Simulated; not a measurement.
# Ga2O3: properties of a relaxed candidate, part 3 of 4

The task, for Ga2O3: compute bands, density of states and charges, tighten the relaxation, compute its phonons and get its elastic tensor.

DFT PBE, scalar-relativistic, plane waves, PAW.

### Step 4. Linear response at Γ

input.yaml

```yaml
crystal:
  lattice:
    - [-1.4694265054, 1.9633684672, 4.6421325247]
    - [1.4694265054, -1.9633684672, 4.6421325247]
    - [1.4694265054, 1.9633684672, -4.6421325247]
  atoms:
    - { symbol: Ga, position: [0.6542583458, 0.6542583458, 0.0] }
    - { symbol: Ga, position: [0.3457416542, 0.3457416542, 0.0] }
    - { symbol: O, position: [0.5, 0.0, 0.5] }
    - { symbol: O, position: [0.1989772611, 0.6989772611, 0.5] }
    - { symbol: O, position: [0.8010227389, 0.3010227389, 0.5] }
basis:
  ecutwfc: 420
kpoints:
  mp_grid: { grid: [12, 12, 12] }
hamiltonian:
  xc: pbe
scf:
  occupations: { method: fixed }
output:
  eigenvalues: true
phonons:
  method: dfpt
  dielectric: true
  rigid_motions: translations
  eigenvectors: true
```

The run is started by

```sh
dft run input.yaml --threads 1 --pin off --max-ram 2560MiB --backend cpu --events-out ev --progress --plain --runs-dir out
```

The program printed:

```text
Warning: RAYON_NUM_THREADS=1 ignored (pool sized by the plan → 1); use --threads N
Engine: dft, aarch64-unknown-linux-gnu
Pseudopotentials: kind: paw
Pseudopotential: Ga, paw, valence charge 13, recommended cutoff 420 eV (normal), Ga.paw
Pseudopotential: O, paw, valence charge 6, recommended cutoff 420 eV (normal), O.paw
Functional definition: PBE
  parameter kappa = 0.804
  parameter beta = 0.06672455060314922
  exchange = pbe_x(kappa = kappa, mu = beta*pi^2/3)
  correlation = pbe_c(beta = beta)
Crystal: 5 atoms, lattice volume = 53.571 Å³
Basis set: ecut = 420 eV, 1049 PW (Γ), exchange–correlation on 72×72×72 points (8 copies of the dense FFT grid, shifted against one another)
Bands: 27, of which v1, the nominal top of the filled ones, is band 22 counted from 1 (21 counted from 0)
Symmetry: 8 space group operations
k-points: 868 of 1728 (irreducible under 1 space group operation, time reversal used)
Non-local potential: Ga, projectors of the file, l = 0: 2, l = 1: 2, l = 2: 3, l = 3: 1
Non-local potential: O, projectors of the file, l = 0: 2, l = 1: 2, l = 2: 1
PAW form: soft (Blöchl's): semilocal exchange-correlation on the pseudo side does not see the compensation charge
PAW one-centre angular grid: Ga, 590 points (default); XC on 64 Gauss nodes
PAW one-centre angular grid: O, 110 points (default); XC on 64 Gauss nodes
Initial density: superposition of atomic densities (neutral atoms: chi_scale 0, normalization atom), corrected by the library's trained network
Initial wavefunctions: pseudopotential atomic-orbital guess
Functional: x = pbe(κ = 0.804, μ = 0.2195149727645171), c = pbe(β = 0.06672455060314922)
SCF iter   1: F=—  HF=-9269.438306 eV  |F-HF|=—  |Δ(HF+E_count)|=         —  Δρ=2.16e-3  dr2=1.01e-3  ethr=1.77e-3  ⟨swp⟩=5.0  Hψ=82811  notcnv=0  defer=2598
preconditioner: auto → none  [insulator: Δε(μ)=2.082 eV  Ē_g=17.767 eV  n_scr=14 (ndim 8)  ℏωp=33.7 eV  f_vac=0.092  ε∞_Penn≈4.6]
SCF iter   2: F=—  HF=-9269.437853 eV  |F-HF|=—  |Δ(HF+E_count)|=   4.52e-4  Δρ=1.03e-3  dr2=2.57e-4  ethr=2.30e-6  ⟨swp⟩=2.1  Hψ=51305  notcnv=0  defer=2604
SCF iter   3: F=—  HF=-9269.437986 eV  |F-HF|=—  |Δ(HF+E_count)|=   1.33e-4  Δρ=7.50e-4  dr2=2.18e-4  ethr=5.85e-7  ⟨swp⟩=2.0  Hψ=43023  notcnv=0  defer=2604
SCF iter   4: F=—  HF=-9269.437974 eV  |F-HF|=—  |Δ(HF+E_count)|=   1.26e-5  Δρ=1.28e-4  dr2=2.43e-6  ethr=4.96e-7  ⟨swp⟩=2.0  Hψ=31003  notcnv=0  defer=1958
SCF iter   5: F=—  HF=-9269.437980 eV  |F-HF|=—  |Δ(HF+E_count)|=   5.79e-6  Δρ=4.32e-5  dr2=4.20e-7  ethr=5.53e-9  ⟨swp⟩=2.0  Hψ=41397  notcnv=0  defer=891
SCF iter   6: F=—  HF=-9269.437980 eV  |F-HF|=—  |Δ(HF+E_count)|=   4.90e-7  Δρ=1.47e-5  dr2=4.21e-8  ethr=9.54e-10  ⟨swp⟩=2.2  Hψ=40783  notcnv=0  defer=892
SCF iter   7: F=—  HF=-9269.437980 eV  |F-HF|=—  |Δ(HF+E_count)|=   7.41e-8  Δρ=2.34e-6  dr2=1.35e-9  ethr=9.56e-11  ⟨swp⟩=2.0  Hψ=41264  notcnv=0  defer=893
SCF iter   8: F=—  HF=-9269.437980 eV  |F-HF|=—  |Δ(HF+E_count)|=   1.10e-9  Δρ=6.34e-7  dr2=1.12e-10  ethr=3.06e-12  ⟨swp⟩=2.0  Hψ=40885  notcnv=0  defer=893
SCF iter   9: F=-9269.437980 eV  HF=-9269.437980 eV  |F-HF|=1.64e-11  |Δ(HF+E_count)|=  1.53e-10  Δρ=1.49e-7  dr2=4.83e-12  ethr=1.00e-12  ⟨swp⟩=11.6  Hψ=141536  notcnv=0
SCF 1 converged in 9 iterations: F = -9269.437980 eV  dr2 = 4.83e-12
NSCF: frozen V_eff on 4 k-points
DFPT response loops at Γ: preconditioner auto → Resta (q_TF=auto, 2.640 Å⁻¹)  ε∞=5.4 (no band partly filled); β = 1.00, the filter's whole step (`scf.mixing.beta` (0.50) is not read by the response loops at its default; to damp them type it under 1.00, their step now; it binds the ground state too); Broyden in place of MSR1
the run's response loops start from zero, take more passes and end by a threshold: the memory limit or budget leaves too little room for the subspace of the ground state's own states beside the solves, or none could be made (phonons.method)
WARN: field response: ε∞, Z* and everything formed from them stand on the 12×12×12 k-mesh, whose period is 15.71 times the interband length at k = (0.0000, 0.0000, 0.0000), direct gap 2.085 eV, 14 or more, which is no proof that they serve; for the points inside a basis there was no room: the run's memory limit does not hold the making of the basis
```

It took 35 min on 1 thread of Arm Neoverse V2, shared host.

Time ran out before the run ended; nothing from it is used below.

(Part 3 of 4 ends here.)
